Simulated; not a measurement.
# CoN+ (quartet): the correlation ladder, def2-TZVPP

How much of the correlation energy of CoN+ (quartet) does each wave-function method recover here?

Program: an electronic-structure code, Gaussian basis. Level of theory: def2-TZVPP, core rule «outside noble gas», up to 10 orbitals frozen. These are calculated values, not measurements.

The runs, in order: UHF; ROHF; CCSD(T) on UHF.

2 further runs of the same task are left out: 2 set aside as unsound or not needed.

## 1. The system

The geometry is a PBE0/def2-TZVP stationary point (not a proven minimum) of the parent state, kept for this charge and spin.

2 atoms, charge 1, spin multiplicity 4.

Atoms are counted from 1 here; the program's logs count them from 0.

Bond lengths: Co1–N2 1.662 Å.

In the tables R marks a restricted open-shell determinant and U an unrestricted one; energies count from the table's Hartree-Fock row.

## 2. UHF

File in.yaml:

```yaml
crystal:
  periodic: [false, false, false]
  atoms:
    - {symbol: Co, position_ang: [0.000000, 0.000000, 0.000000]}
    - {symbol: N, position_ang: [0.000000, 0.000000, 1.662400]}
basis:
  gaussian: {orbitals: def2-TZVPP}
total_charge: 1
magnetization: {spin_polarized: true, initial_magnetization: 3}
hamiltonian: {xc: hf}
output: {orbitals: {seedname: orbitals}}
```

Started as:

```sh
> dft run in.yaml --threads 1 --pin off --events-out ev --progress --plain --max-ram 2560MiB --backend cpu
```

Output:

```text
Functional definition: HF
  name "HF"
  cite "Fock, Z. Phys. 61, 126 (1930) doi:10.1007/BF01340294"
  parent pbe
  exchange = exact_x
  correlation = 0
858 factors; their error is unknown
mean field evaluation 1: about -39029.9784 eV, gradient 1.1e2 eV
mean field evaluation 2: about -38798.8029 eV, gradient 3.0e2 eV
mean field evaluation 4: about -39055.0875 eV, gradient 2.0e1 eV
mean field evaluation 8: about -39055.6569 eV, gradient 7.2e0 eV
mean field evaluation 16: about -39057.4395 eV, gradient 2.2e1 eV
mean field evaluation 32: about -39017.1484 eV, gradient 1.1e2 eV
mean field evaluation 64: about -39058.9337 eV, gradient 1.2e1 eV
mean field evaluation 96: about -39059.5809 eV, gradient 2.7e-2 eV
mean field evaluation 128: about -39059.0628 eV, gradient 3.7e0 eV
mean field evaluation 160: about -39055.4791 eV, gradient 2.2e1 eV
mean field evaluation 192: about -39059.9995 eV, gradient 1.3e0 eV
mean field evaluation 224: about -39060.0369 eV, gradient 3.1e-1 eV
mean field evaluation 256: about -39060.8806 eV, gradient 2.9e-1 eV
mean field evaluation 288: about -39060.7146 eV, gradient 5.6e0 eV
mean field evaluation 320: about -39058.8686 eV, gradient 1.5e0 eV
mean field evaluation 352: about -39060.7246 eV, gradient 1.1e-1 eV
mean field evaluation 384: about -39059.4686 eV, gradient 9.9e-1 eV
mean field evaluation 416: about -39057.9273 eV, gradient 1.2e0 eV
mean field evaluation 448: about -39059.9624 eV, gradient 1.0e0 eV
mean field evaluation 480: about -39060.7774 eV, gradient 1.0e0 eV
mean field evaluation 512: about -39057.7994 eV, gradient 6.0e-1 eV
mean field evaluation 544: about -39055.2534 eV, gradient 2.7e1 eV
mean field evaluation 576: about -39056.3267 eV, gradient 1.8e-1 eV
mean field evaluation 608: about -39060.2966 eV, gradient 1.2e0 eV
mean field evaluation 640: about -39058.7499 eV, gradient 4.8e0 eV
mean field -39060.96639444 eV, -1435.4640385218 hartree, gradient 5.1e-6 eV, S^2 4.711201; 20 other end points of the search recorded, 0 dependent functions left out
reference -39060.96639444 eV, -1435.4640385218 hartree; 18, 15 occupied and 77, 80 virtual orbitals, 858 factors
Total energy: -39060.96639444 eV, -1435.4640385218 hartree
```

It took 31 s on 1 thread of AMD EPYC 7R13, shared host; peak memory 0.26 GiB.

From the report: ⟨S²⟩ of the determinant 4.711 (pure quartet: 3.75). The determinant is far from a pure spin state, so its energy mixes those of several spin states (harmless only where they are near-degenerate, as at dissociation).

## 3. ROHF

Changes to in.yaml since step 2:

```diff
@@ -8,3 +8,3 @@
 total_charge: 1
-magnetization: {spin_polarized: true, initial_magnetization: 3}
+magnetization: {spin_polarized: false, initial_magnetization: 3}
 hamiltonian: {xc: hf}
```

The command is unchanged.

Output:

```text
Functional definition: HF
  name "HF"
  cite "Fock, Z. Phys. 61, 126 (1930) doi:10.1007/BF01340294"
  parent pbe
  exchange = exact_x
  correlation = 0
858 factors; their error is unknown
mean field evaluation 1: about -39028.2983 eV, gradient 1.5e2 eV
mean field evaluation 2: about -38701.8149 eV, gradient 4.1e2 eV
mean field evaluation 4: about -39039.6741 eV, gradient 9.3e1 eV
mean field evaluation 8: about -39056.9462 eV, gradient 2.2e0 eV
mean field evaluation 16: about -39028.2983 eV, gradient 1.5e2 eV
mean field evaluation 32: about -39024.2453 eV, gradient 1.3e2 eV
mean field evaluation 64: about -39013.6237 eV, gradient 7.9e1 eV
mean field evaluation 96: about -39056.2083 eV, gradient 7.9e-1 eV
mean field evaluation 128: about -39056.6616 eV, gradient 3.5e-2 eV
mean field evaluation 160: about -39056.3402 eV, gradient 2.3e1 eV
mean field evaluation 192: about -39057.7731 eV, gradient 6.8e-2 eV
mean field evaluation 224: about -39057.7969 eV, gradient 3.1e0 eV
mean field evaluation 256: about -39057.7857 eV, gradient 3.1e0 eV
mean field evaluation 288: about -39058.5949 eV, gradient 4.7e0 eV
mean field evaluation 320: about -39053.0117 eV, gradient 1.4e1 eV
mean field evaluation 352: about -39057.9551 eV, gradient 1.6e-1 eV
mean field evaluation 384: about -39057.3493 eV, gradient 4.3e0 eV
mean field evaluation 416: about -39055.7893 eV, gradient 2.6e0 eV
mean field evaluation 448: about -39057.1520 eV, gradient 6.8e-1 eV
mean field evaluation 480: about -39057.3364 eV, gradient 6.9e-1 eV
mean field evaluation 512: about -39057.5503 eV, gradient 6.7e-3 eV
mean field evaluation 544: about -39055.7174 eV, gradient 4.8e0 eV
mean field evaluation 576: about -39058.0280 eV, gradient 9.4e-1 eV
mean field -39059.14273231 eV, -1435.3970201745 hartree, gradient 1.3e-6 eV, S^2 3.750000; 12 other end points of the search recorded, 0 dependent functions left out
reference -39059.14273231 eV, -1435.3970201745 hartree; 18, 15 occupied and 77, 80 virtual orbitals, 858 factors
Total energy: -39059.14273231 eV, -1435.3970201745 hartree
```

Wall time 20 s (1 thread of AMD EPYC 7R13, shared host); peak memory 0.26 GiB.

(Continued in part 2 of 2.)
